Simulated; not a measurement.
# PtS2: N on a S site

What does N on a S site do to the electrons of PtS2 (P-3m1 host)? The defect is relaxed in a supercell and its densities are compared with the perfect crystal's.

Method: DFT PBE, scalar-relativistic, plane waves, PAW.

### Step 1. The system as given

The structure is trigonal, space group P-3m1 (No. 164). Conventional cell: a = 3.543 Å, b = 3.543 Å, c = 5.039 Å, α = 90.00°, β = 90.00°, γ = 120.00°. Pt (site symmetry -3m) is surrounded by 6 S at 2.34 Å. S (site symmetry 3m) is surrounded by 3 Pt at 2.34 Å.

As a file:

```xyz
54
Lattice="10.6296 0.0000 0.0000 -5.3148 9.2055 0.0000 0.0000 0.0000 10.0776" Properties=species:S:1:pos:R:3 pbc="T T T"
Pt    0.0000    0.0000    0.0000
Pt    0.0000    0.0000    5.0388
Pt   -1.7716    3.0685    0.0000
Pt   -1.7716    3.0685    5.0388
Pt   -3.5432    6.1370    0.0000
Pt   -3.5432    6.1370    5.0388
Pt    3.5432    0.0000    0.0000
Pt    3.5432    0.0000    5.0388
Pt    1.7716    3.0685    0.0000
Pt    1.7716    3.0685    5.0388
Pt    0.0000    6.1370    0.0000
Pt    0.0000    6.1370    5.0388
Pt    7.0864    0.0000    0.0000
Pt    7.0864    0.0000    5.0388
Pt    5.3148    3.0685    0.0000
Pt    5.3148    3.0685    5.0388
Pt    3.5432    6.1370    0.0000
Pt    3.5432    6.1370    5.0388
S     0.0000    2.0457    1.1438
S     0.0000    2.0457    6.1826
S    -1.7716    5.1142    1.1438
S    -1.7716    5.1142    6.1826
S    -3.5432    8.1827    1.1438
S    -3.5432    8.1827    6.1826
S     3.5432    2.0457    1.1438
S     3.5432    2.0457    6.1826
S     1.7716    5.1142    1.1438
S     1.7716    5.1142    6.1826
S     0.0000    8.1827    1.1438
S     0.0000    8.1827    6.1826
S     7.0864    2.0457    1.1438
S     7.0864    2.0457    6.1826
S     5.3148    5.1142    1.1438
S     5.3148    5.1142    6.1826
S     3.5432    8.1827    1.1438
S     3.5432    8.1827    6.1826
S     1.7716    1.0228    3.8950
S     1.7716    1.0228    8.9338
S     0.0000    4.0913    3.8950
S     0.0000    4.0913    8.9338
S    -1.7716    7.1598    3.8950
S    -1.7716    7.1598    8.9338
S     5.3148    1.0228    3.8950
S     5.3148    1.0228    8.9338
S     3.5432    4.0913    3.8950
S     3.5432    4.0913    8.9338
S     1.7716    7.1598    3.8950
S     1.7716    7.1598    8.9338
S     8.8580    1.0228    3.8950
S     8.8580    1.0228    8.9338
S     7.0864    4.0913    3.8950
S     7.0864    4.0913    8.9338
S     5.3148    7.1598    3.8950
S     5.3148    7.1598    8.9338
```

The runs take a perfect supercell of 54 atoms; the defect goes to fractional position (0.111, 0.222, 0.114).

### Step 2. The perfect supercell

File input.yaml:

```yaml
crystal:
  lattice:
    - [10.6296, 0.0, 0.0]
    - [-5.3148, 9.205504, 0.0]
    - [0.0, 0.0, 10.0776]
  atoms:
    - { symbol: Pt, position: [0.0, 0.0, 0.0] }
    - { symbol: Pt, position: [0.0, 0.0, 0.5] }
    - { symbol: Pt, position: [0.0, 0.333333, 0.0] }
    - { symbol: Pt, position: [0.0, 0.333333, 0.5] }
    - { symbol: Pt, position: [0.0, 0.666667, 0.0] }
    - { symbol: Pt, position: [0.0, 0.666667, 0.5] }
    - { symbol: Pt, position: [0.333333, 0.0, 0.0] }
    - { symbol: Pt, position: [0.333333, 0.0, 0.5] }
    - { symbol: Pt, position: [0.333333, 0.333333, 0.0] }
    - { symbol: Pt, position: [0.333333, 0.333333, 0.5] }
    - { symbol: Pt, position: [0.333333, 0.666667, 0.0] }
    - { symbol: Pt, position: [0.333333, 0.666667, 0.5] }
    - { symbol: Pt, position: [0.666667, 0.0, 0.0] }
    - { symbol: Pt, position: [0.666667, 0.0, 0.5] }
    - { symbol: Pt, position: [0.666667, 0.333333, 0.0] }
    - { symbol: Pt, position: [0.666667, 0.333333, 0.5] }
    - { symbol: Pt, position: [0.666667, 0.666667, 0.0] }
    - { symbol: Pt, position: [0.666667, 0.666667, 0.5] }
    - { symbol: S, position: [0.111111, 0.222222, 0.1135] }
    - { symbol: S, position: [0.111111, 0.222222, 0.6135] }
    - { symbol: S, position: [0.111111, 0.555556, 0.1135] }
    - { symbol: S, position: [0.111111, 0.555556, 0.6135] }
    - { symbol: S, position: [0.111111, 0.888889, 0.1135] }
    - { symbol: S, position: [0.111111, 0.888889, 0.6135] }
    - { symbol: S, position: [0.444444, 0.222222, 0.1135] }
    - { symbol: S, position: [0.444444, 0.222222, 0.6135] }
    - { symbol: S, position: [0.444444, 0.555556, 0.1135] }
    - { symbol: S, position: [0.444444, 0.555556, 0.6135] }
    - { symbol: S, position: [0.444444, 0.888889, 0.1135] }
    - { symbol: S, position: [0.444444, 0.888889, 0.6135] }
    - { symbol: S, position: [0.777778, 0.222222, 0.1135] }
    - { symbol: S, position: [0.777778, 0.222222, 0.6135] }
    - { symbol: S, position: [0.777778, 0.555556, 0.1135] }
    - { symbol: S, position: [0.777778, 0.555556, 0.6135] }
    - { symbol: S, position: [0.777778, 0.888889, 0.1135] }
    - { symbol: S, position: [0.777778, 0.888889, 0.6135] }
    - { symbol: S, position: [0.222222, 0.111111, 0.3865] }
    - { symbol: S, position: [0.222222, 0.111111, 0.8865] }
    - { symbol: S, position: [0.222222, 0.444444, 0.3865] }
    - { symbol: S, position: [0.222222, 0.444444, 0.8865] }
    - { symbol: S, position: [0.222222, 0.777778, 0.3865] }
    - { symbol: S, position: [0.222222, 0.777778, 0.8865] }
    - { symbol: S, position: [0.555556, 0.111111, 0.3865] }
    - { symbol: S, position: [0.555556, 0.111111, 0.8865] }
    - { symbol: S, position: [0.555556, 0.444444, 0.3865] }
    - { symbol: S, position: [0.555556, 0.444444, 0.8865] }
    - { symbol: S, position: [0.555556, 0.777778, 0.3865] }
    - { symbol: S, position: [0.555556, 0.777778, 0.8865] }
    - { symbol: S, position: [0.888889, 0.111111, 0.3865] }
    - { symbol: S, position: [0.888889, 0.111111, 0.8865] }
    - { symbol: S, position: [0.888889, 0.444444, 0.3865] }
    - { symbol: S, position: [0.888889, 0.444444, 0.8865] }
    - { symbol: S, position: [0.888889, 0.777778, 0.3865] }
    - { symbol: S, position: [0.888889, 0.777778, 0.8865] }
basis:
  ecutwfc: 420
  fft_grid_basis: typed
kpoints:
  mp_grid: { grid: [3, 3, 1] }
hamiltonian:
  xc: pbe
  pseudopotentials: { kind: paw }
scf:
  occupations: { method: gaussian, width: 0.05 }
output:
  forces: true
  stress: false
  eigenvalues: true
  bader: false
  write_density: true
  volumetric_format: npy
```

Started as:

```sh
$ dft run input.yaml --threads 8 --pin off --max-ram 16384MiB --backend cpu --events-out ev --progress --plain --runs-dir out
```

Log, shortened:

```text
Warning: the atoms were moved onto the symmetric positions of the space group found under crystal.symmetry.tolerance 1.0e-5 (fractional; no operation is sought that the atoms, as they stand in a round, miss by more than twice it, and no atom is moved by as much as it), and the run uses [...]
Warning: RAYON_NUM_THREADS=8 ignored (pool sized by the plan → 8); use --threads N
[...]
Pseudopotentials: kind: paw
Pseudopotential: Pt, paw, valence charge 18, recommended cutoff 420 eV (normal), Pt.paw
Pseudopotential: S, paw, valence charge 6, recommended cutoff 420 eV (normal), S.paw
Functional definition: PBE
[...]
Crystal: 54 atoms, lattice volume = 986.101 Å³
Basis set: ecut = 420 eV, 19263 PW (Γ), exchange–correlation on 144×144×144 points (8 copies of the dense FFT grid, shifted against one another)
[...]
k-points: 3 of 9
[...]
SCF iter   1: F=—  HF=-257905.035051 eV  |F-HF|=—  |Δ(HF+E_count)|=         —  Δρ=3.19e-3  dr2=1.09e-1  ethr=1.77e-3  ⟨swp⟩=6.0  Hψ=3698  notcnv=0  defer=8
[...]
SCF iter   8: F=-257905.033388 eV  HF=-257905.033388 eV  |F-HF|=2.18e-8  |Δ(HF+E_count)|=   3.49e-7  Δρ=9.31e-7  dr2=1.08e-8  ethr=1.85e-11  ⟨swp⟩=9.3  Hψ=3772  notcnv=0
[...]
SCF converged after 8 iterations
Free energy (F): -257905.033388 eV
[...]
E sigma→0 (E₀):  -257905.033388 eV
Fermi energy:    11.469841 eV
[...]
--- Forces (eV/Å), atoms counted from 1 ---
  atom   1  Pt    -0.00000000     0.00000000     0.00000000
  atom   2  Pt     0.00000000    -0.00000000     0.00000000
  atom   3  Pt    -0.00000000     0.00000000     0.00000000
  atom   4  Pt    -0.00000000     0.00000000    -0.00000000
  atom   5  Pt    -0.00000000     0.00000000     0.00000000
  atom   6  Pt    -0.00000000     0.00000000     0.00000000
  atom   7  Pt     0.00000000    -0.00000000    -0.00000000
  atom   8  Pt     0.00000000     0.00000000     0.00000000
[...]
--- Band table (eV) ---
[...]
```

Wall time 8.1 s (8 threads of Arm Neoverse V2, shared host); peak memory 4.2 GiB.

(Continued in part 2 of 4.)
